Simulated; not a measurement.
# LuHf2O2: from a guess to a relaxed structure

Aim: relax a trial structure of LuHf2O2 and see where it ends.

Computed with an electronic-structure code (DFT PBE, scalar-relativistic, plane waves, PAW, unless a step's input says otherwise).

1 further run of the same task is left out (it didn't finish).

### Step 1. The structure to begin with

It takes space group P-3m1 (No. 164, trigonal). The conventional cell has a = 4.205 Å, b = 4.205 Å, c = 6.761 Å, α = 90.00°, β = 90.00°, γ = 120.00°. Around Lu (site symmetry -3m) lie 6 Hf at 2.92 Å. Hf (site symmetry 3m) has 4 O at 2.59 to 2.64 Å and 3 Lu at 2.92 Å as nearest neighbours. O (site symmetry 3m) has 4 Hf at 2.59 to 2.64 Å as nearest neighbours.

Coordinates:

```
Lu Hf O
1.0
     4.20532    0.00000    0.00000
    -2.10266    3.64191    0.00000
     0.00000    0.00000    6.76098
Lu Hf O
1 2 2
Cartesian
  0.0000 0.0000 0.0000
  2.1027 1.2140 5.1474
  0.0000 2.4279 1.6136
  2.1027 1.2140 2.5045
  0.0000 2.4279 4.2564
```

A structure generator made this guess: species swapped into a database cell of YbMg2Bi2 (P-3m1, No. 164), with Lu on the Yb sites, O on the Mg sites and Hf on the Bi sites. Its size is a rough estimate.

### Step 2. The guess as it stands, on a coarse mesh

Input file input.yaml:

```yaml
crystal:
  lattice:
    - [4.20531717, 0.0, 0.0]
    - [-2.10265858, 3.6419115, 0.0]
    - [0.0, 0.0, 6.76097567]
  atoms:
    - { symbol: Lu, position: [0.0, 0.0, 0.0] }
    - { symbol: Hf, position: [0.66666667, 0.33333333, 0.76134199] }
    - { symbol: Hf, position: [0.33333333, 0.66666667, 0.23865801] }
    - { symbol: O, position: [0.66666667, 0.33333333, 0.370442] }
    - { symbol: O, position: [0.33333333, 0.66666667, 0.629558] }
basis:
  ecutwfc: 420
kpoints:
  mp_grid: { grid: [6, 6, 4] }
hamiltonian:
  xc: pbe
scf:
  occupations: { method: gaussian, width: 0.1 }
  lower_state_search: "off"
output:
  forces: true
  stress: true
  eigenvalues: true
```

Command:

```bash
$ dft run input.yaml --threads 1 --pin off --max-ram 2560MiB --backend cpu --events-out ev --progress --plain --runs-dir out
```

What it wrote, shortened:

```text
Warning: RAYON_NUM_THREADS=1 ignored (pool sized by the plan → 1); use --threads N
[...]
Pseudopotentials: kind: paw
Pseudopotential: Lu, paw, valence charge 25, recommended cutoff 420 eV (normal), Lu.paw
Pseudopotential: Hf, paw, valence charge 26, recommended cutoff 420 eV (normal), Hf.paw
Pseudopotential: O, paw, valence charge 6, recommended cutoff 420 eV (normal), O.paw
Functional definition: PBE
[...]
Crystal: 5 atoms, lattice volume = 103.547 Å³
Basis set: ecut = 420 eV, 1997 PW (Γ), exchange–correlation on 60×60×96 points (8 copies of the dense FFT grid, shifted against one another)
Bands: 54, of which v1, the nominal top of the filled ones, is band 45 counted from 1 (44 counted from 0)
Symmetry: 12 space group operations
Space group: P-3m1 (ITA 164), of the structure as read, at distance tolerance 4.7e-5 Å
k-points: 24 of 144
[...]
SCF iter   1: F=—  HF=-47305.849572 eV  |F-HF|=—  |Δ(HF+E_count)|=         —  Δρ=7.68e-3  dr2=5.78e-2  ethr=1.77e-3  ⟨swp⟩=5.7  Hψ=4794  notcnv=0
[...]
SCF iter  10: F=-47305.834175 eV  HF=-47305.834175 eV  |F-HF|=2.36e-9  |Δ(HF+E_count)|=   4.01e-8  Δρ=6.76e-6  dr2=3.78e-8  ethr=1.12e-10  ⟨swp⟩=12.0  Hψ=8986  notcnv=0
[...]
SCF converged after 10 iterations
Free energy (F): -47305.834175 eV
[...]
E sigma→0 (E₀):  -47305.815276 eV
Entropy (-TS):   -0.037798 eV (-7.560 meV/atom)
Fermi energy:    12.993422 eV
[...]
--- Forces (eV/Å), atoms counted from 1 ---
  atom   1  Lu     0.00000000     0.00000000     0.00000000
  atom   2  Hf     0.00000000     0.00000000    -4.70951673
  atom   3  Hf    -0.00000000    -0.00000000     4.70951673
  atom   4  O      0.00000000    -0.00000000    -0.61021255
  atom   5  O     -0.00000000     0.00000000     0.61021255
[...]
--- Stress (GPa, compression-positive) ---
      -14.817268      -0.000000      -0.000000
       -0.000000     -14.817268      -0.000000
       -0.000000      -0.000000      -7.905016
  P = ⅓ Tr σ = -12.5132 GPa (-125.132 kbar)
--- Band table (eV; the first three rows and the last of 24) ---
[...]
```

Wall time 9.8 s (1 thread of Intel Xeon Platinum 8259CL at 2.50GHz (Skylake/Cascade Lake), shared host); peak memory 0.51 GiB.

Read-out: pressure -12.5 GPa, largest force 4.71 eV/Å, gap on this mesh none (metal). A cheap, loose relaxation comes first.

### Step 3. Rough relaxation on the coarse mesh

input.yaml: that of step 2 with these lines changed.

```diff
@@ -24 +24,6 @@
   eigenvalues: true
+relax:
+  adjacent_minimum: "off"
+  f_tol: 0.04
+  max_steps: 70
+  cell: { stress_tol: 0.4 }
```

Command:

```bash
$ dft run input.yaml --threads 1 --pin off --max-ram 2560MiB --backend cpu --events-out ev --progress --plain --runs-dir out
```

What it wrote:

```text
Warning: RAYON_NUM_THREADS=1 ignored (pool sized by the plan → 1); use --threads N
Engine: dft, x86_64-unknown-linux-gnu
Pseudopotentials: kind: paw
Pseudopotential: Lu, paw, valence charge 25, recommended cutoff 420 eV (normal), Lu.paw
Pseudopotential: Hf, paw, valence charge 26, recommended cutoff 420 eV (normal), Hf.paw
Pseudopotential: O, paw, valence charge 6, recommended cutoff 420 eV (normal), O.paw
Functional definition: PBE
  parameter kappa = 0.804
  parameter beta = 0.06672455060314922
  exchange = pbe_x(kappa = kappa, mu = beta*pi^2/3)
  correlation = pbe_c(beta = beta)
Crystal: 5 atoms, lattice volume = 103.547 Å³
Basis set: ecut = 420 eV, 1997 PW (Γ), exchange–correlation on 60×60×96 points (8 copies of the dense FFT grid, shifted against one another)
Bands: 54, of which v1, the nominal top of the filled ones, is band 45 counted from 1 (44 counted from 0)
Symmetry: 12 space group operations
Space group: P-3m1 (ITA 164), of the structure as read, at distance tolerance 4.7e-5 Å
k-points: 24 of 144
Non-local potential: Lu, projectors of the file, l = 0: 3, l = 1: 2, l = 2: 2, l = 3: 3
Non-local potential: Hf, projectors of the file, l = 0: 3, l = 1: 2, l = 2: 2, l = 3: 3
Non-local potential: O, projectors of the file, l = 0: 2, l = 1: 2, l = 2: 1
PAW form: soft (Blöchl's): semilocal exchange-correlation on the pseudo side does not see the compensation charge
PAW one-centre angular grid: Lu, 590 points (default); XC on 64 Gauss nodes
PAW one-centre angular grid: Hf, 590 points (default); XC on 64 Gauss nodes
PAW one-centre angular grid: O, 110 points (default); XC on 64 Gauss nodes
Initial density: superposition of atomic densities (neutral atoms: chi_scale 0, normalization atom), corrected by the library's trained network
Initial wavefunctions: pseudopotential atomic-orbital guess
Functional: x = pbe(κ = 0.804, μ = 0.2195149727645171), c = pbe(β = 0.06672455060314922)
SCF iter   1: F=—  HF=-47305.849572 eV  |F-HF|=—  |Δ(HF+E_count)|=         —  Δρ=7.68e-3  dr2=5.78e-2  ethr=1.77e-3  ⟨swp⟩=5.7  Hψ=4794  notcnv=0
preconditioner: auto → LDOS  [metal: Δε(μ)=0.021 eV  Ē_g=15.018 eV  σ=0.100 eV  W_gap=0.12  n_scr=34 (ndim 8)  ℏωp=33.2 eV  f_vac=0.076  D(μ)=7.19/eV (n_scr^D=84)  β→1.0]
SCF iter   2: F=—  HF=-47305.836021 eV  |F-HF|=—  |Δ(HF+E_count)|=   1.36e-2  Δρ=3.28e-3  dr2=9.26e-3  ethr=6.50e-5  ⟨swp⟩=2.8  Hψ=2900  notcnv=0  defer=28
SCF iter   3: F=—  HF=-47305.835129 eV  |F-HF|=—  |Δ(HF+E_count)|=   8.92e-4  Δρ=1.60e-3  dr2=3.23e-3  ethr=1.04e-5  ⟨swp⟩=2.0  Hψ=2492  notcnv=0  defer=28
SCF iter   4: F=—  HF=-47305.835241 eV  |F-HF|=—  |Δ(HF+E_count)|=   1.12e-4  Δρ=1.34e-3  dr2=2.69e-3  ethr=3.63e-6  ⟨swp⟩=3.0  Hψ=2803  notcnv=0  defer=28
SCF iter   5: F=—  HF=-47305.834505 eV  |F-HF|=—  |Δ(HF+E_count)|=   7.36e-4  Δρ=8.39e-4  dr2=1.15e-3  ethr=3.02e-6  ⟨swp⟩=2.0  Hψ=2057  notcnv=0  defer=28
SCF iter   6: F=—  HF=-47305.834335 eV  |F-HF|=—  |Δ(HF+E_count)|=   1.69e-4  Δρ=5.33e-4  dr2=5.40e-4  ethr=1.29e-6  ⟨swp⟩=2.0  Hψ=2119  notcnv=0  defer=28
SCF iter   7: F=—  HF=-47305.834216 eV  |F-HF|=—  |Δ(HF+E_count)|=   1.19e-4  Δρ=2.39e-4  dr2=1.09e-4  ethr=6.07e-7  ⟨swp⟩=2.0  Hψ=2222  notcnv=0  defer=28
SCF iter   8: F=—  HF=-47305.834193 eV  |F-HF|=—  |Δ(HF+E_count)|=   2.35e-5  Δρ=1.12e-4  dr2=1.62e-5  ethr=1.23e-7  ⟨swp⟩=2.2  Hψ=2221  notcnv=0  defer=28
SCF iter   9: F=—  HF=-47305.834175 eV  |F-HF|=—  |Δ(HF+E_count)|=   1.73e-5  Δρ=2.68e-5  dr2=1.07e-6  ethr=1.82e-8  ⟨swp⟩=2.2  Hψ=2182  notcnv=0  defer=28
SCF iter  10: F=-47305.834175 eV  HF=-47305.834175 eV  |F-HF|=1.87e-9  |Δ(HF+E_count)|=   4.02e-8  Δρ=6.78e-6  dr2=3.78e-8  ethr=1.12e-10  ⟨swp⟩=12.0  Hψ=8937  notcnv=0
SCF 1 converged in 10 iterations: F = -47305.834175 eV  dr2 = 3.78e-8
relax step   1: F+E_penalty+E_count = -47305.83417536 eV  Δ(F+E_penalty+E_count) = +0.000e0 eV  max|allowed force component| = 4.710e0 eV/Å  Δτ_max = 0.0000 Å  P = -12.513 GPa  Ω = 103.547 Å³  (10 SCF iters, dr2 threshold 1.00e-7 eV, accepted)
[... from here on, the SCF cycles and remarks between the steps are left out ...]
relax step   2: F+E_penalty+E_count = -47307.94014529 eV  Δ(F+E_penalty+E_count) = -2.106e0 eV  max|allowed force component| = 3.933e0 eV/Å  Δτ_max = 0.1968 Å  P = -11.579 GPa  Ω = 98.914 Å³  energy of the carried Pulay correction = +7.901e-3 eV  (10 SCF iters, dr2 threshold 5.00e-7 eV, accepted)
relax step   3: F+E_penalty+E_count = -47309.72058041 eV  Δ(F+E_penalty+E_count) = -1.780e0 eV  max|allowed force component| = 2.781e0 eV/Å  Δτ_max = 0.1949 Å  P = -7.012 GPa  Ω = 93.833 Å³  energy of the carried Pulay correction = +1.699e-2 eV  (10 SCF iters, dr2 threshold 5.00e-7 eV, accepted)
relax step   4: F+E_penalty+E_count = -47310.89103965 eV  Δ(F+E_penalty+E_count) = -1.170e0 eV  max|allowed force component| = 7.489e-1 eV/Å  Δτ_max = 0.1948 Å  P = +1.367 GPa  Ω = 90.759 Å³  energy of the carried Pulay correction = +2.273e-2 eV  (11 SCF iters, dr2 threshold 5.00e-7 eV, accepted)
relax step   5: F+E_penalty+E_count = -47311.61737784 eV  Δ(F+E_penalty+E_count) = -7.263e-1 eV  max|allowed force component| = 1.030e0 eV/Å  Δτ_max = 0.0650 Å  P = +0.883 GPa  Ω = 91.216 Å³  energy of the carried Pulay correction = +2.186e-2 eV  (11 SCF iters, dr2 threshold 5.00e-7 eV, accepted)
relax step   6: F+E_penalty+E_count = -47312.33061663 eV  Δ(F+E_penalty+E_count) = -7.132e-1 eV  max|allowed force component| = 6.272e-1 eV/Å  Δτ_max = 0.0854 Å  P = +1.293 GPa  Ω = 90.326 Å³  energy of the carried Pulay correction = +2.355e-2 eV  (11 SCF iters, dr2 threshold 5.00e-7 eV, accepted)
relax step   7: F+E_penalty+E_count = -47312.61663079 eV  Δ(F+E_penalty+E_count) = -2.860e-1 eV  max|allowed force component| = 3.757e-1 eV/Å  Δτ_max = 0.1008 Å  P = +4.014 GPa  Ω = 88.169 Å³  energy of the carried Pulay correction = +2.770e-2 eV  (11 SCF iters, dr2 threshold 5.00e-7 eV, accepted)
relax step   8: F+E_penalty+E_count = -47312.66217686 eV  Δ(F+E_penalty+E_count) = -4.555e-2 eV  max|allowed force component| = 2.645e-1 eV/Å  Δτ_max = 0.0150 Å  P = +0.216 GPa  Ω = 90.788 Å³  energy of the carried Pulay correction = +2.267e-2 eV  (8 SCF iters, dr2 threshold 5.00e-7 eV, accepted)
relax step   9: F+E_penalty+E_count = -47312.69330978 eV  Δ(F+E_penalty+E_count) = -3.113e-2 eV  max|allowed force component| = 2.307e-1 eV/Å  Δτ_max = 0.0243 Å  P = -0.641 GPa  Ω = 91.885 Å³  energy of the carried Pulay correction = +2.061e-2 eV  (10 SCF iters, dr2 threshold 5.00e-7 eV, accepted)
relax step  10: F+E_penalty+E_count = -47312.72538217 eV  Δ(F+E_penalty+E_count) = -3.207e-2 eV  max|allowed force component| = 2.584e-1 eV/Å  Δτ_max = 0.1013 Å  P = -2.803 GPa  Ω = 94.262 Å³  energy of the carried Pulay correction = +1.621e-2 eV  (11 SCF iters, dr2 threshold 5.00e-7 eV, accepted)
relax step  11: F+E_penalty+E_count = -47312.77280488 eV  Δ(F+E_penalty+E_count) = -4.742e-2 eV  max|allowed force component| = 2.846e-1 eV/Å  Δτ_max = 0.0467 Å  P = -1.552 GPa  Ω = 93.304 Å³  energy of the carried Pulay correction = +1.797e-2 eV  (10 SCF iters, dr2 threshold 5.00e-7 eV, accepted)
relax step  12: F+E_penalty+E_count = -47313.15045887 eV  Δ(F+E_penalty+E_count) = -3.777e-1 eV  max|allowed force component| = 1.501e0 eV/Å  Δτ_max = 0.1957 Å  P = -0.180 GPa  Ω = 91.706 Å³  energy of the carried Pulay correction = +2.094e-2 eV  (12 SCF iters, dr2 threshold 5.00e-7 eV, accepted)
relax step  13: F+E_penalty+E_count = -47312.95282748 eV  Δ(F+E_penalty+E_count) = +1.976e-1 eV  max|allowed force component| = 2.271e0 eV/Å  Δτ_max = 0.1956 Å  P = -5.396 GPa  Ω = 91.282 Å³  energy of the carried Pulay correction = +2.174e-2 eV  (13 SCF iters, dr2 threshold 5.00e-7 eV, rejected (line search))
relax step  14: F+E_penalty+E_count = -47313.36607121 eV  Δ(F+E_penalty+E_count) = -2.156e-1 eV  max|allowed force component| = 3.746e-1 eV/Å  Δτ_max = 0.0953 Å  P = -3.872 GPa  Ω = 91.253 Å³  energy of the carried Pulay correction = +2.180e-2 eV  (13 SCF iters, accepted)
relax step  15: F+E_penalty+E_count = -47313.41363217 eV  Δ(F+E_penalty+E_count) = -4.756e-2 eV  max|allowed force component| = 6.906e-1 eV/Å  Δτ_max = 0.0965 Å  P = -0.033 GPa  Ω = 87.792 Å³  energy of the carried Pulay correction = +2.844e-2 eV  (11 SCF iters, dr2 threshold 5.00e-7 eV, accepted)
relax step  16: F+E_penalty+E_count = -47313.43849454 eV  Δ(F+E_penalty+E_count) = -2.486e-2 eV  max|allowed force component| = 1.756e-1 eV/Å  Δτ_max = 0.0655 Å  P = -0.819 GPa  Ω = 88.495 Å³  energy of the carried Pulay correction = +2.707e-2 eV  (10 SCF iters, dr2 threshold 5.00e-7 eV, accepted)
relax step  17: F+E_penalty+E_count = -47313.45556127 eV  Δ(F+E_penalty+E_count) = -1.707e-2 eV  max|allowed force component| = 2.106e-2 eV/Å  Δτ_max = 0.0155 Å  P = -0.077 GPa  Ω = 88.080 Å³  energy of the carried Pulay correction = +2.788e-2 eV  (9 SCF iters, dr2 threshold 5.00e-7 eV, accepted)
relax step  18: F+E_penalty+E_count = -47313.69079271 eV  Δ(F+E_penalty+E_count) = -2.352e-1 eV  max|allowed force component| = 1.899e-2 eV/Å  Δτ_max = 0.0000 Å  P = +2.440 GPa  Ω = 88.080 Å³  stress off target by 7.05e0 GPa  SCF on the basis re-selected at this cell (its energy is not comparable with the rows above)  (11 SCF iters)
relax step  19: F+E_penalty+E_count = -47313.75129544 eV  Δ(F+E_penalty+E_count) = -6.050e-2 eV  max|allowed force component| = 5.112e-2 eV/Å  Δτ_max = 0.0085 Å  P = +0.613 GPa  Ω = 89.285 Å³  energy of the carried Pulay correction = -2.420e-3 eV  (8 SCF iters, dr2 threshold 5.00e-7 eV, accepted)
relax step  20: F+E_penalty+E_count = -47313.75764243 eV  Δ(F+E_penalty+E_count) = -6.347e-3 eV  max|allowed force component| = 2.743e-2 eV/Å  Δτ_max = 0.0073 Å  P = -0.110 GPa  Ω = 90.027 Å³  energy of the carried Pulay correction = -3.898e-3 eV  (9 SCF iters, dr2 threshold 5.00e-7 eV, accepted)
relax step  21: F+E_penalty+E_count = -47313.76396229 eV  Δ(F+E_penalty+E_count) = -6.320e-3 eV  max|allowed force component| = 2.744e-2 eV/Å  Δτ_max = 0.0000 Å  P = -0.012 GPa  Ω = 90.027 Å³  stress off target by 5.81e-2 GPa  SCF on the basis re-selected at this cell (its energy is not comparable with the rows above)  (8 SCF iters)
basis re-selected at this cell: Δ(F+E_penalty+E_count) = -6.320e-3 eV, ΔP = +0.098 GPa vs the last step (what re-selecting the basis moved, of the pressure what is left beyond the Pulay correction that the steps carried, after the strain that the cell walked since its last selection, with what the two solves' SCF thresholds leave and, on support functions, any second-order correction that the steps lacked; it is no measure of the basis error at this ecutwfc). This SCF's stress stands 5.81e-2 GPa from its target on what of the cell is left free (relax.cell.stress_tol is 4.00e-1 GPa) and its largest allowed force component is 2.74e-2 eV/Å (relax.f_tol is 4.00e-2 eV/Å): within both
SCF converged after 8 iterations
Free energy (F): -47313.763962 eV
Harris-Foulkes:  -47313.763962 eV  (|F-HF|=3.71e-10)
Internal energy: -47313.719644 eV  (E = F + TS)
E sigma→0 (E₀):  -47313.741803 eV
Entropy (-TS):   -0.044318 eV (-8.864 meV/atom)
Fermi energy:    16.011483 eV
--- Per-component energies (eV) ---
  E_band       = -69.572941
  E_kinetic    = 1610.002287
  E_local      = -18673.500869  (includes V_loc(G=0)·N_el)
  E_nonlocal   = -1816.483252
  E_hartree    = 8326.923987
  E_xc         = -963.281913
  E_vxc        = -975.686117  (∫ρ·V_xc dr)
  E_paw        = -21543.406408  (= ΣΔE_a)
  E_vpaw       = 3132.242900  (= ΣTr[D̂ρ^β])
  E_aug_tail   = 0.004926  (compensation charges beyond the density's cutoff)
  E_ewald      = -14253.978401
  E_smearing   = -0.044318  (= −TS)
  E_closure    = 0.000000  (closes the sum)
  Σ components = -47313.763962   (vs F -47313.763962, Δ=0.00e0)
--- Forces (eV/Å), atoms counted from 1 ---
  atom   1  Lu    -0.00000000    -0.00000000     0.00000000
  atom   2  Hf    -0.00000000    -0.00000000     0.02743875
  atom   3  Hf     0.00000000     0.00000000    -0.02743875
  atom   4  O      0.00000000     0.00000000    -0.02295815
  atom   5  O     -0.00000000    -0.00000000     0.02295815
  max |Σ_I F_I| component: 4.63e-18 eV/Å
--- Stress (GPa, compression-positive) ---
       -0.047502       0.000000      -0.000000
        0.000000      -0.047502      -0.000000
       -0.000000      -0.000000       0.058073
  P = ⅓ Tr σ = -0.0123 GPa (-0.123 kbar)
--- Band table (eV; the first three rows and the last of 24) ---
  k-point 0: bands = ["-47.0259", "-47.0218", "-39.7966", "-15.8334", "-15.6587", "-15.5627", "-15.5627", "-15.5485", "-15.5485", "-10.3978", "-10.3295", "-10.3295", "-4.8537", "-4.0623", "3.0377", "3.0416", "3.0416", "3.0458", "3.0458", "3.0470", "3.0707", "3.0707", "3.0808", "3.0808", "3.0974", "3.1214", "3.1216", "3.1607", "8.3792", "9.0588", "9.0588", "9.7367", "9.7367", "10.3311", "11.0356", "11.3388", "11.4377", "11.4377", "11.4530", "11.4531", "11.4900", "11.4900", "14.9881", "15.1420", "17.5722", "17.6037", "17.6037", "18.3148", "18.3148", "18.3898", "19.0818", "19.0818", "20.2315", "20.2315"]
[... 3 lines left out ...]
--- Relaxed structure (19 steps of the walk, 18 accepted, 2 SCFs on fresh bases) ---
  F+E_penalty+E_count = -47313.76396229 eV   max|allowed force component| = 2.744e-2 eV/Å   (the final SCF, on the basis selected at the relaxed cell)
  cell:  # Å, volume = 90.0269 Å³
    - [3.4286863426909213, -2.3536312153051904e-9, -1.8684816752416952e-33]
    - [-1.7143431693071562, 2.9693294755559108, 3.8220208527068616e-33]
    - [-3.0039967546621904e-33, 5.3609788237048334e-33, 8.84272482208791]
  atoms:
    - { symbol: Lu, position: [6.188817278381004e-34, -8.196770829475967e-35, -6.157892803575697e-19] }
    - { symbol: Hf, position: [0.6666666666666667, 0.33333333333333326, 0.6789257009019476] }
    - { symbol: Hf, position: [0.33333333333333326, 0.6666666666666666, 0.32107429909805274] }
    - { symbol: O, position: [0.6666666666666667, 0.33333333333333326, 0.40569576420266584] }
    - { symbol: O, position: [0.33333333333333326, 0.6666666666666666, 0.5943042357973342] }
```

Wall time 4.6 min (1 thread of Intel Xeon Platinum 8259CL at 2.50GHz (Skylake/Cascade Lake), shared host); peak memory 0.53 GiB.

Relaxation path:

```
step  energy from step 1 (eV/cell)  largest force component (eV/Å)  pressure (GPa)  volume (Å³)
   1                        0.0000                          4.7095          -12.51       103.55
   2                       -2.1060                          3.9334          -11.58        98.91
   3                       -3.8864                          2.7806           -7.01        93.83
   4                       -5.0569                          0.7489            1.37        90.76
   5                       -5.7832                          1.0299            0.88        91.22
   6                       -6.4964                          0.6272            1.29        90.33
   7                       -6.7825                          0.3757            4.01        88.17
   8                       -6.8280                          0.2645            0.22        90.79
   9                       -6.8591                          0.2307           -0.64        91.88
  10                       -6.8912                          0.2584           -2.80        94.26
  11                       -6.9386                          0.2846           -1.55        93.30
  12                       -7.3163                          1.5006           -0.18        91.71
  13                       -7.1187                          2.2711           -5.40        91.28
  14                       -7.5319                          0.3746           -3.87        91.25
  15                       -7.5795                          0.6906           -0.03        87.79
  16                       -7.6043                          0.1756           -0.82        88.50
  17                       -7.6214                          0.0211           -0.08        88.08
  18                       -7.8566                          0.0190            2.44        88.08
  19                       -7.9171                          0.0511            0.61        89.29
  20                       -7.9235                          0.0274           -0.11        90.03
  21                       -7.9298                          0.0274           -0.01        90.03
```

Step 1 is the start. Steps 18, 21 each repeat the geometry before them on a plane-wave basis chosen anew, so the energy can jump there without any move. Step 13 was tried and not accepted.

|  | before | after | change |
| --- | --- | --- | --- |
| a (Å) | 4.205 | 3.429 | -18.5 % |
| b (Å) | 4.205 | 3.429 | -18.5 % |
| c (Å) | 6.761 | 8.843 | +30.8 % |
| volume (Å³/atom) | 20.71 | 18.01 | -13.1 % |
| shortest distance (Å) | 2.586 | 2.116 | -18.2 % |
| space group (0.01 Å) | P-3m1 | P-3m1 | same |

The run keeps the 12 symmetry operations of the start, so it could not have lowered the symmetry.

(Continued in part 2 of 2.)
